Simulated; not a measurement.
**Al2O3: an internal coordinate against the cell**

A grid of calculations on Al2O3 (R-3, No. 148; 10 atoms in the cell), to see where the energy is lowest and how it rises around there.

Computed with an electronic-structure code (DFT LDA, scalar-relativistic, plane waves, PAW, unless a step's input says otherwise).

17 further runs of the same task are left out: 17 set aside as unsound or not needed. Runs told in other sessions of the task aren't counted.

### Step 1. Starting point

It takes space group R-3 (No. 148, trigonal). The conventional cell has a = 4.798 Å, b = 4.798 Å, c = 13.388 Å, α = 90.00°, β = 90.00°, γ = 120.00°. Al (site symmetry -3) has 6 O at 1.91 Å in its first shell of neighbours. Al (site symmetry -3) has 6 O at 1.92 Å in its first shell of neighbours. Al (site symmetry 3) has 6 O at 1.83 to 2.00 Å in its first shell of neighbours. O (site symmetry 1) is surrounded by 4 Al at 1.83 to 2.00 Å.

Structure file:

```
CELL_PARAMETERS angstrom
2.39880 1.38495 4.46271
-2.39880 1.38495 4.46271
0.00000 -2.76990 4.46271
ATOMIC_POSITIONS crystal
Al 0.00000 0.00000 0.00000
Al 0.50000 0.50000 0.50000
Al 0.69320 0.69320 0.69320
Al 0.30680 0.30680 0.30680
O 0.39604 0.10797 0.72036
O 0.89203 0.27964 0.60396
O 0.27964 0.60396 0.89203
O 0.72036 0.39604 0.10797
O 0.10797 0.72036 0.39604
O 0.60396 0.89203 0.27964
```

Source of the structure: the Materials Project (structure only).

### Step 2. A first look at the start

input.yaml reads:

```yaml
crystal:
  lattice:
    - [2.3988000139, 1.3849478338, 4.4627087]
    - [-2.3988000139, 1.3849478338, 4.4627087]
    - [0.0, -2.7698956675, 4.4627087]
  atoms:
    - { symbol: Al, position: [0.0, 0.0, 0.0] }
    - { symbol: Al, position: [0.5, 0.5, 0.5] }
    - { symbol: Al, position: [0.69319815, 0.69319815, 0.69319815] }
    - { symbol: Al, position: [0.30680185, 0.30680185, 0.30680185] }
    - { symbol: O, position: [0.39603771, 0.10797252, 0.72036147] }
    - { symbol: O, position: [0.89202748, 0.27963853, 0.60396229] }
    - { symbol: O, position: [0.27963853, 0.60396229, 0.89202748] }
    - { symbol: O, position: [0.72036147, 0.39603771, 0.10797252] }
    - { symbol: O, position: [0.10797252, 0.72036147, 0.39603771] }
    - { symbol: O, position: [0.60396229, 0.89202748, 0.27963853] }
basis:
  ecutwfc: 520.0
kpoints:
  mp_grid: { grid: [6, 6, 6] }
hamiltonian:
  xc: lda
  pseudopotentials: { kind: paw, paw: { folder: soft_1 } }
scf:
  occupations: { method: gaussian, width: 0.1 }
output:
  forces: true
  stress: true
  eigenvalues: true
```

The run is started by

```sh
$ dft run input.yaml --threads 2 --pin off --max-ram 4096MiB --backend cpu --events-out ev --progress --plain --runs-dir out
```

The program printed, cut to the lines that bear on the results:

```text
[...]
SCF converged after 8 iterations
Free energy (F): -5399.081911 eV
[...]
E sigma→0 (E₀):  -5399.081911 eV
Fermi energy:    9.580481 eV
[...]
--- Forces (eV/Å), atoms counted from 1 ---
  atom   1  Al     0.00000000     0.00000000     0.00000000
  atom   2  Al     0.00000000     0.00000000     0.00000000
  atom   3  Al     0.00000000    -0.00000000    -0.00018344
  atom   4  Al    -0.00000000     0.00000000     0.00018344
  atom   5  O     -0.03987059     0.04027324    -0.04993320
  atom   6  O     -0.05481294    -0.01439232     0.04993320
  atom   7  O      0.01494235     0.05466556     0.04993320
  atom   8  O     -0.01494235    -0.05466556    -0.04993320
[...]
--- Stress (GPa, compression-positive) ---
       -4.104891      -0.000000      -0.000000
        0.000000      -4.104891       0.000000
       -0.000000       0.000000      -3.619377
  P = ⅓ Tr σ = -3.9431 GPa (-39.431 kbar)
--- Band table (eV; the first three rows and the last of 40) ---
[...]
```

Wall time 10 s (2 threads of Arm Neoverse N1, shared host); peak memory 0.41 GiB.

Read-out: pressure -3.9 GPa, largest force 0.08 eV/Å, gap on this mesh 5.99 eV.

### Step 3. The relaxation

Edit input.yaml of step 2 so:

```diff
@@ -24,3 +24,3 @@
 scf:
-  occupations: { method: gaussian, width: 0.1 }
+  occupations: { method: gaussian, width: 0.02 }
 output:
@@ -29 +29,10 @@
   eigenvalues: true
+  write_density: true
+  write_potential: true
+  elf: true
+  volumetric_format: npy
+relax:
+  adjacent_minimum: "off"
+  f_tol: 0.005
+  max_steps: 80
+  cell: { stress_tol: 0.05 }
```

The run is started by

```sh
$ dft run input.yaml --threads 2 --pin off --max-ram 4096MiB --backend cpu --events-out ev --progress --plain --runs-dir out
```

The program printed:

```text
Warning: <dir> the record states the generating functional pbe (its physics header spells it `PBE`), which answers neither for hamiltonian.xc's functional nor for the lda family's — results may be inconsistent (PPs are generated against a specific XC)
Warning: <dir> the record states the generating functional pbe (its physics header spells it `PBE`), which answers neither for hamiltonian.xc's functional nor for the lda family's — results may be inconsistent (PPs are generated against a specific XC)
Warning: RAYON_NUM_THREADS=2 ignored (pool sized by the plan → 2); use --threads N
Engine: dft, aarch64-unknown-linux-gnu
Pseudopotentials: kind: paw
Pseudopotential: Al, paw, valence charge 3, recommended cutoff 420 eV (normal), <dir>
Pseudopotential: O, paw, valence charge 6, recommended cutoff 420 eV (normal), <dir>
Functional definition: SPW92
  exchange = slater_x
  correlation = pw_c
Crystal: 10 atoms, lattice volume = 88.956 Å³
Basis set: ecut = 520 eV, 2387 PW (Γ)
Bands: 34, of which v1, the nominal top of the filled ones, is band 24 counted from 1 (23 counted from 0)
Symmetry: 6 space group operations
Space group: R-3 (ITA 148), of the structure as read, at distance tolerance 4.5e-5 Å
k-points: 40 of 216
Non-local potential: Al, projectors of the file, l = 0: 2, l = 1: 2, l = 2: 1
Non-local potential: O, projectors of the file, l = 0: 2, l = 1: 2, l = 2: 1
PAW form: soft (Blöchl's): semilocal exchange-correlation on the pseudo side does not see the compensation charge
PAW frozen core: Al, regenerated for the run's functional, and the local potential with it (the file was generated under x = pbe(κ = 0.804, μ = 0.2195149727645171), c = pbe(β = 0.06672455060314922))
PAW frozen core: O, regenerated for the run's functional, and the local potential with it (the file was generated under x = pbe(κ = 0.804, μ = 0.2195149727645171), c = pbe(β = 0.06672455060314922))
PAW one-centre angular grid: Al, 110 points (default); XC on 64 Gauss nodes
PAW one-centre angular grid: O, 110 points (default); XC on 64 Gauss nodes
Initial density: superposition of atomic densities (chi_scale 0.1, normalization cell, long waves kept (reshape's long-wave potential 0.01 eV rms))
Initial wavefunctions: pseudopotential atomic-orbital guess
Functional: x = slater, c = lda
SCF iter   1: F=—  HF=-5402.852966 eV  |F-HF|=—  |Δ(HF+E_count)|=         —  Δρ=1.16e-1  dr2=1.17e1  ethr=3.10e-3  ⟨swp⟩=7.2  Hψ=6926  notcnv=0  defer=3
preconditioner: auto → Resta (q_TF=auto, 2.462 Å⁻¹)  ε∞=3.3  [insulator: Δε(μ)=7.150 eV  Ē_g=18.111 eV  σ=0.020 eV  W_gap=1.00  n_scr=20 (ndim 8)  ℏωp=27.3 eV  f_vac=0.000  D(μ)=0.00/eV (n_scr^D=0)  ε∞_Penn≈3.3]
SCF iter   2: F=—  HF=-5399.421457 eV  |F-HF|=—  |Δ(HF+E_count)|=    3.43e0  Δρ=4.09e-2  dr2=8.74e-1  ethr=3.10e-3  ⟨swp⟩=3.1  Hψ=3150  notcnv=0  defer=140
SCF iter   3: F=—  HF=-5399.155145 eV  |F-HF|=—  |Δ(HF+E_count)|=   2.66e-1  Δρ=1.93e-2  dr2=2.25e-1  ethr=1.82e-3  ⟨swp⟩=2.0  Hψ=1480  notcnv=0  defer=140
SCF iter   4: F=—  HF=-5399.081667 eV  |F-HF|=—  |Δ(HF+E_count)|=   7.35e-2  Δρ=1.62e-3  dr2=1.86e-3  ethr=4.69e-4  ⟨swp⟩=3.0  Hψ=2193  notcnv=0  defer=140
SCF iter   5: F=—  HF=-5399.081904 eV  |F-HF|=—  |Δ(HF+E_count)|=   2.37e-4  Δρ=3.96e-4  dr2=1.12e-4  ethr=3.87e-6  ⟨swp⟩=2.8  Hψ=2263  notcnv=0  defer=140
SCF iter   6: F=—  HF=-5399.081912 eV  |F-HF|=—  |Δ(HF+E_count)|=   7.79e-6  Δρ=8.31e-5  dr2=5.50e-6  ethr=2.32e-7  ⟨swp⟩=2.2  Hψ=1917  notcnv=0  defer=140
SCF iter   7: F=—  HF=-5399.081911 eV  |F-HF|=—  |Δ(HF+E_count)|=   7.77e-7  Δρ=1.34e-5  dr2=1.77e-7  ethr=1.15e-8  ⟨swp⟩=2.4  Hψ=2187  notcnv=0  defer=140
SCF iter   8: F=-5399.081911 eV  HF=-5399.081911 eV  |F-HF|=1.31e-10  |Δ(HF+E_count)|=   2.09e-8  Δρ=1.33e-6  dr2=1.10e-9  ethr=2.08e-10  ⟨swp⟩=17.3  Hψ=10675  notcnv=0
SCF 1 converged in 8 iterations: F = -5399.081911 eV  dr2 = 1.10e-9
relax step   1: F+E_penalty+E_count = -5399.08191074 eV  Δ(F+E_penalty+E_count) = +0.000e0 eV  max|allowed force component| = 5.481e-2 eV/Å  Δτ_max = 0.0000 Å  P = -3.943 GPa  Ω = 88.956 Å³  (8 SCF iters, dr2 threshold 1.00e-7 eV, accepted)
Crystal: 10 atoms, lattice volume = 88.270 Å³
Basis set: ecut = 520 eV, 2375 PW (Γ)
Initial density: handed on by an earlier stage of this run
Initial wavefunctions: those handed on with the density
iter 1 solved again at ethr=4.66e-6 eV; its pass at ethr=3.10e-3 eV (dr2=2.24e-3 eV) is discarded
SCF iter   1: F=—  HF=-5399.095926 eV  |F-HF|=—  |Δ(HF+E_count)|=         —  Δρ=1.66e-3  dr2=2.12e-3  ethr=4.66e-6  ⟨swp⟩=3.0  Hψ=6104  notcnv=0
preconditioner: auto → Resta (q_TF=auto, 2.465 Å⁻¹)  ε∞=3.5  [insulator: Δε(μ)=6.083 eV  Ē_g=17.235 eV  σ=0.020 eV  W_gap=1.00  n_scr=20 (ndim 8)  ℏωp=27.4 eV  f_vac=0.002  D(μ)=0.00/eV (n_scr^D=0)  ε∞_Penn≈3.5]
SCF iter   2: F=—  HF=-5399.095274 eV  |F-HF|=—  |Δ(HF+E_count)|=   6.53e-4  Δρ=4.11e-4  dr2=1.38e-4  ethr=4.41e-6  ⟨swp⟩=2.0  Hψ=2473  notcnv=0
SCF iter   3: F=—  HF=-5399.095222 eV  |F-HF|=—  |Δ(HF+E_count)|=   5.13e-5  Δρ=1.99e-4  dr2=4.08e-5  ethr=2.87e-7  ⟨swp⟩=1.9  Hψ=1975  notcnv=0
SCF iter   4: F=-5399.095209 eV  HF=-5399.095209 eV  |F-HF|=3.74e-8  |Δ(HF+E_count)|=   1.35e-5  Δρ=2.83e-5  dr2=7.94e-7  ethr=2.08e-9  ⟨swp⟩=10.6  Hψ=11579  notcnv=0
SCF 2 converged in 4 iterations: F = -5399.095209 eV  dr2 = 7.94e-7
relax step   2: F+E_penalty+E_count = -5399.09520881 eV  Δ(F+E_penalty+E_count) = -1.330e-2 eV  max|allowed force component| = 3.719e-2 eV/Å  Δτ_max = 0.0022 Å  P = -2.319 GPa  Ω = 88.270 Å³  energy of the carried Pulay correction = +5.604e-5 eV  (4 SCF iters, dr2 threshold 1.00e-6 eV, accepted)
Crystal: 10 atoms, lattice volume = 87.311 Å³
Basis set: ecut = 520 eV, 2363 PW (Γ)
iter 1 solved again at ethr=9.29e-6 eV; its pass at ethr=3.10e-3 eV (dr2=4.46e-3 eV) is discarded
SCF iter   1: F=—  HF=-5399.103370 eV  |F-HF|=—  |Δ(HF+E_count)|=         —  Δρ=2.38e-3  dr2=4.31e-3  ethr=9.29e-6  ⟨swp⟩=3.3  Hψ=6101  notcnv=0
preconditioner: auto → Resta (q_TF=auto, 2.469 Å⁻¹)  ε∞=3.5  [insulator: Δε(μ)=6.208 eV  Ē_g=17.358 eV  σ=0.020 eV  W_gap=1.00  n_scr=20 (ndim 8)  ℏωp=27.5 eV  f_vac=0.001  D(μ)=0.00/eV (n_scr^D=0)  ε∞_Penn≈3.5]
SCF iter   2: F=—  HF=-5399.102041 eV  |F-HF|=—  |Δ(HF+E_count)|=   1.33e-3  Δρ=5.81e-4  dr2=2.84e-4  ethr=8.98e-6  ⟨swp⟩=2.0  Hψ=2475  notcnv=0
SCF iter   3: F=—  HF=-5399.101945 eV  |F-HF|=—  |Δ(HF+E_count)|=   9.56e-5  Δρ=2.87e-4  dr2=8.40e-5  ethr=5.93e-7  ⟨swp⟩=1.4  Hψ=1663  notcnv=0
SCF iter   4: F=—  HF=-5399.101919 eV  |F-HF|=—  |Δ(HF+E_count)|=   2.62e-5  Δρ=4.00e-5  dr2=1.83e-6  ethr=1.75e-7  ⟨swp⟩=2.4  Hψ=2299  notcnv=0
SCF iter   5: F=-5399.101919 eV  HF=-5399.101919 eV  |F-HF|=1.47e-8  |Δ(HF+E_count)|=   3.16e-8  Δρ=7.02e-6  dr2=4.08e-8  ethr=2.08e-9  ⟨swp⟩=11.9  Hψ=10495  notcnv=0
SCF 3 converged in 5 iterations: F = -5399.101919 eV  dr2 = 4.08e-8
relax step   3: F+E_penalty+E_count = -5399.10191910 eV  Δ(F+E_penalty+E_count) = -6.710e-3 eV  max|allowed force component| = 5.023e-3 eV/Å  Δτ_max = 0.0030 Å  P = +0.073 GPa  Ω = 87.311 Å³  energy of the carried Pulay correction = +1.352e-4 eV  (5 SCF iters, dr2 threshold 1.00e-6 eV, accepted)
Crystal: 10 atoms, lattice volume = 87.341 Å³
iter 1 solved again at ethr=1.01e-8 eV; its pass at ethr=3.10e-3 eV (dr2=4.86e-6 eV) is discarded
SCF iter   1: F=—  HF=-5399.101930 eV  |F-HF|=—  |Δ(HF+E_count)|=         —  Δρ=8.26e-5  dr2=5.07e-6  ethr=1.01e-8  ⟨swp⟩=2.1  Hψ=5539  notcnv=0
preconditioner: auto → Resta (q_TF=auto, 2.469 Å⁻¹)  ε∞=3.5  [insulator: Δε(μ)=6.184 eV  Ē_g=17.338 eV  σ=0.020 eV  W_gap=1.00  n_scr=20 (ndim 8)  ℏωp=27.5 eV  f_vac=0.002  D(μ)=0.00/eV (n_scr^D=0)  ε∞_Penn≈3.5]
SCF iter   2: F=—  HF=-5399.101928 eV  |F-HF|=—  |Δ(HF+E_count)|=   1.54e-6  Δρ=2.51e-5  dr2=4.30e-7  ethr=1.01e-8  ⟨swp⟩=2.0  Hψ=2068  notcnv=0
SCF iter   3: F=—  HF=-5399.101928 eV  |F-HF|=—  |Δ(HF+E_count)|=   1.39e-7  Δρ=1.13e-5  dr2=1.09e-7  ethr=9.37e-11  ⟨swp⟩=10.4  Hψ=9066  notcnv=0
SCF iter   4: F=-5399.101928 eV  HF=-5399.101928 eV  |F-HF|=5.00e-11  |Δ(HF+E_count)|=   3.38e-8  Δρ=1.51e-6  dr2=1.68e-9  ethr=9.37e-11  ⟨swp⟩=8.1  Hψ=7364  notcnv=0
SCF 4 converged in 4 iterations: F = -5399.101928 eV  dr2 = 1.68e-9
relax step   4: F+E_penalty+E_count = -5399.10192781 eV  Δ(F+E_penalty+E_count) = -8.702e-6 eV  max|allowed force component| = 2.344e-3 eV/Å  Δτ_max = 0.0001 Å  P = -0.000 GPa  Ω = 87.341 Å³  energy of the carried Pulay correction = +1.327e-4 eV  (4 SCF iters, dr2 threshold 4.50e-8 eV, accepted)
Initial wavefunctions: pseudopotential atomic-orbital guess (no wavefunctions were taken with the density)
iter 1 solved again at ethr=9.62e-8 eV; its pass at ethr=3.10e-3 eV (dr2=4.62e-5 eV) is discarded
SCF iter   1: F=—  HF=-5399.101796 eV  |F-HF|=—  |Δ(HF+E_count)|=         —  Δρ=1.08e-5  dr2=9.72e-9  ethr=9.62e-8  ⟨swp⟩=3.7  Hψ=11427  notcnv=0
eigensolver tolerance schedule: the retry pair's looser diagonalisation over-reported the residual by 4749.03 of it (diagonalisation noise at 0.17 of the residual, at the tolerance the schedule requests for it); recorded, not acted on — ethr = c·dr2/N_el stays at c = 1.0e-1
preconditioner: auto → Resta (q_TF=auto, 2.469 Å⁻¹)  ε∞=3.5  [insulator: Δε(μ)=6.185 eV  Ē_g=17.338 eV  σ=0.020 eV  W_gap=1.00  n_scr=20 (ndim 8)  ℏωp=27.5 eV  f_vac=0.002  D(μ)=0.00/eV (n_scr^D=0)  ε∞_Penn≈3.5]
SCF iter   2: F=—  HF=-5399.101797 eV  |F-HF|=—  |Δ(HF+E_count)|=   6.05e-7  Δρ=5.56e-6  dr2=2.72e-9  ethr=2.02e-11  ⟨swp⟩=2.9  Hψ=2567  notcnv=0
SCF iter   3: F=-5399.101797 eV  HF=-5399.101797 eV  |F-HF|=2.27e-11  |Δ(HF+E_count)|=   4.57e-9  Δρ=2.90e-7  dr2=6.82e-11  ethr=1.00e-12  ⟨swp⟩=6.5  Hψ=7182  notcnv=0
SCF 5 converged in 3 iterations: F = -5399.101797 eV  dr2 = 6.82e-11
relax step   5: F+E_penalty+E_count = -5399.10179705 eV  Δ(F+E_penalty+E_count) = +1.308e-4 eV  max|allowed force component| = 2.371e-3 eV/Å  Δτ_max = 0.0000 Å  P = +0.001 GPa  Ω = 87.341 Å³  stress off target by 1.57e-3 GPa  SCF on the basis re-selected at this cell (its energy is not comparable with the rows above)  (3 SCF iters)
basis re-selected at this cell: Δ(F+E_penalty+E_count) = +1.308e-4 eV, ΔP = +0.001 GPa vs the last step (what re-selecting the basis moved, of the pressure what is left beyond the Pulay correction that the steps carried, after the strain that the cell walked since its last selection, with what the two solves' SCF thresholds leave and, on support functions, any second-order correction that the steps lacked; it is no measure of the basis error at this ecutwfc). This SCF's stress stands 1.57e-3 GPa from its target on what of the cell is left free (relax.cell.stress_tol is 5.00e-2 GPa) and its largest allowed force component is 2.37e-3 eV/Å (relax.f_tol is 5.00e-3 eV/Å): within both
SCF converged after 3 iterations
Free energy (F): -5399.101797 eV
Harris-Foulkes:  -5399.101797 eV  (|F-HF|=2.27e-11)
Internal energy: -5399.101797 eV  (E = F + TS)
E sigma→0 (E₀):  -5399.101797 eV
Fermi energy:    9.906930 eV
--- Per-component energies (eV) ---
  E_band       = 25.809001
  E_kinetic    = 1136.183649
  E_local      = -2106.147143  (includes V_loc(G=0)·N_el)
  E_nonlocal   = 367.880879
  E_hartree    = 796.248626
  E_xc         = -583.937139
  E_vxc        = -676.649655  (∫ρ·V_xc dr)
  E_paw        = -2696.501897  (= ΣΔE_a)
  E_vpaw       = -287.957571  (= ΣTr[D̂ρ^β])
  E_aug_tail   = 0.001291  (compensation charges beyond the density's cutoff)
  E_ewald      = -2313.634459
  E_core_change = 0.804395  (= ΣΔE_core)
  E_smearing   = -0.000000  (= −TS)
  E_closure    = -0.000000  (closes the sum)
  Σ components = -5399.101797   (vs F -5399.101797, Δ=0.00e0)
--- Forces (eV/Å), atoms counted from 1 ---
  atom   1  Al     0.00000000     0.00000000    -0.00000000
  atom   2  Al     0.00000000     0.00000000    -0.00000000
  atom   3  Al    -0.00000000     0.00000000     0.00237109
  atom   4  Al     0.00000000    -0.00000000    -0.00237109
  atom   5  O      0.00080083    -0.00051598    -0.00018954
  atom   6  O      0.00084727     0.00043555     0.00018954
  atom   7  O     -0.00004644    -0.00095153     0.00018954
  atom   8  O      0.00004644     0.00095153    -0.00018954
  atom   9  O     -0.00084727    -0.00043555    -0.00018954
  atom  10  O     -0.00080083     0.00051598     0.00018954
  max |Σ_I F_I| component: 1.84e-18 eV/Å
--- Stress (GPa, compression-positive) ---
        0.001569      -0.000000      -0.000000
        0.000000       0.001569      -0.000000
       -0.000000      -0.000000      -0.001566
  P = ⅓ Tr σ = 0.0005 GPa (0.005 kbar)
--- Band table (eV; the first three rows and the last of 40) ---
  k-point 0: bands = ["-12.2947", "-9.7577", "-9.3923", "-9.3923", "-9.3708", "-9.3708", "0.0431", "1.2115", "1.5887", "1.5887", "1.8706", "2.2042", "2.2042", "3.6878", "3.9229", "5.3847", "5.3847", "5.8026", "5.8026", "6.0250", "6.0250", "6.7760", "6.7983", "6.7983", "12.9993", "15.7745", "17.6676", "18.4134", "18.5241", "18.5241", "19.1781", "19.4628", "19.4628", "20.0695"]
  k-point 1: bands = ["-12.1511", "-9.8370", "-9.6186", "-9.5664", "-9.2852", "-9.2363", "0.1303", "1.0070", "1.3934", "1.5372", "2.0411", "2.5503", "2.6750", "4.0346", "4.3684", "4.9776", "5.1696", "5.6275", "5.7430", "5.8371", "5.8949", "6.4736", "6.7499", "6.8019", "13.5924", "16.1732", "17.1642", "17.9129", "18.2643", "18.5520", "19.0393", "19.3862", "19.7797", "20.1438"]
  k-point 2: bands = ["-11.7463", "-10.3754", "-9.7182", "-9.5971", "-9.2869", "-9.2009", "0.3114", "0.6562", "1.6159", "1.7635", "2.1100", "3.1350", "3.5845", "4.2340", "4.3854", "4.4995", "5.0574", "5.1118", "5.4619", "5.7280", "5.9252", "6.1686", "6.6313", "6.6897", "14.8250", "16.4692", "16.6657", "17.1747", "17.9094", "18.4229", "18.7048", "19.0500", "19.4594", "19.8880"]
  k-point 39: bands = ["-11.8632", "-10.4722", "-9.4746", "-9.4746", "-9.3094", "-9.3094", "0.6732", "1.3867", "2.1732", "2.1732", "2.3307", "2.3307", "2.9107", "3.6451", "3.8270", "4.7369", "4.8166", "4.8166", "5.3650", "5.3650", "5.9900", "5.9900", "6.7446", "6.7446", "15.1443", "15.1983", "17.3930", "18.1819", "19.2131", "19.2361", "19.2361", "19.4731", "19.5830", "19.5830"]
--- Relaxed structure (4 steps of the walk, 4 accepted, 1 SCFs on fresh bases) ---
  F+E_penalty+E_count = -5399.10179705 eV   max|allowed force component| = 2.371e-3 eV/Å   (the final SCF, on the basis selected at the relaxed cell)
  cell:  # Å, volume = 87.3410 Å³
    - [2.385404334268856, 1.3772138345327727, 4.431016674834582]
    - [-2.385404334268856, 1.3772138345327727, 4.431016674834582]
    - [1.103491595132827e-19, -2.7544276690159006, 4.431016674850012]
  atoms:
    - { symbol: Al, position: [3.0519308994538563e-21, -5.9876069211175734e-21, 2.935676021653496e-21] }
    - { symbol: Al, position: [0.5, 0.5, 0.5000000000000001] }
    - { symbol: Al, position: [0.6935566716768916, 0.6935566716768916, 0.6935566716768916] }
    - { symbol: Al, position: [0.3064433283231083, 0.3064433283231083, 0.3064433283231083] }
    - { symbol: O, position: [0.3954650873331255, 0.10873286962254969, 0.7208154607326169] }
    - { symbol: O, position: [0.8912671303774502, 0.2791845392673831, 0.6045349126668744] }
    - { symbol: O, position: [0.27918453926738296, 0.6045349126668744, 0.8912671303774502] }
    - { symbol: O, position: [0.720815460732617, 0.39546508733312563, 0.10873286962254974] }
    - { symbol: O, position: [0.10873286962254985, 0.7208154607326169, 0.39546508733312563] }
    - { symbol: O, position: [0.6045349126668744, 0.8912671303774503, 0.279184539267383] }
```

Run time: 51 s. Hardware: 2 threads of Arm Neoverse N1, shared host; peak memory 0.43 GiB.

Relaxation path:

| step | energy from step 1 (eV/cell) | largest force component (eV/Å) | pressure (GPa) | volume (Å³) |
| --- | --- | --- | --- | --- |
| 1 | 0.0000 | 0.0548 | -3.94 | 88.96 |
| 2 | -0.0133 | 0.0372 | -2.32 | 88.27 |
| 3 | -0.0200 | 0.0050 | 0.07 | 87.31 |
| 4 | -0.0200 | 0.0023 | 0.00 | 87.34 |
| 5 | -0.0199 | 0.0024 | 0.00 | 87.34 |

Step 1 is the start. Step 5 repeats the geometry before it on a plane-wave basis chosen anew for that cell, so its energy need not be comparable with the rows above.

Lengths and angles in the start's conventional setting:

|  | before | after | change |
| --- | --- | --- | --- |
| a (Å) | 4.798 | 4.771 | -0.6 % |
| b (Å) | 4.798 | 4.771 | -0.6 % |
| c (Å) | 13.388 | 13.293 | -0.7 % |
| volume (Å³/atom) | 8.90 | 8.73 | -1.8 % |
| shortest distance (Å) | 1.828 | 1.820 | -0.5 % |
| space group (0.01 Å) | R-3 | R-3 | same |

Forces and stress were held to the start's 6 operations: a distortion of lower symmetry was not tested.

The maps below are laid out on this run's own conventional cell (a, b, c = 4.771, 4.771, 13.293 Å).

Density in a lattice plane of the grid's cell (edges 4.77 and 13.29 Å, at 0.000 of the third edge), which holds Al and O.

Ten even steps from '0' (0.03 e/Å³) to '9' (7.93 e/Å³):
```
00000530
00000520
00000000
00010000
00391000
00130000
00000010
00000670
00000120
00000000
00210000
00760000
00100000
00000310
00001930
00000100
00000000
00250000
00350000
00000000
```
Columns run along the first of these edges and rows up along the second, over one cell in 8 and 20 even steps from the bottom left corner. Atoms in the plane (fractional): Al at (0.00, 0.00), Al at (1.00, 0.50), Al at (1.00, 0.31), Al at (0.00, 0.69), O at (0.69, 0.59), O at (0.37, 0.74), O at (0.63, 0.26), O at (0.31, 0.41).

ELF in the same plane.

Ten even steps from ' ' (0.01) to '@' (0.84):
```
  ..    ##%%@@%%
        %%%%@@**
        ..**++  
  ::##@@++      
  %%@@==@@    ..
..::@@@@##  ..  
    ..::..##%%**
....    ####**%%
  ..    ++@@@@%%
..  ::..  ..::  
  %%@@@@++    ..
..%%**####    ..
  **%%##..::..  
..  ..  ##@@@@::
  ..    @@==@@%%
        ++@@##::
    ++**..      
  **@@%%%%      
  %%@@%%##    ..
::  ====..====  
```
Columns run along the first of these edges and rows up along the second, over one cell in 8 and 20 even steps from the bottom left corner. Atoms in the plane (fractional): Al at (0.00, 0.00), Al at (1.00, 0.50), Al at (1.00, 0.31), Al at (0.00, 0.69), O at (0.69, 0.59), O at (0.37, 0.74), O at (0.63, 0.26), O at (0.31, 0.41).

Both are smooth fields of the valence electrons: close to the nuclei they are not physical.

Maxima of ELF outside the ion cores: 0.86 on the O–Al line, 0.7 Å from O; 0.84 in the shell around O, 0.7 Å from O.

(Part 1 of 3 ends here.)
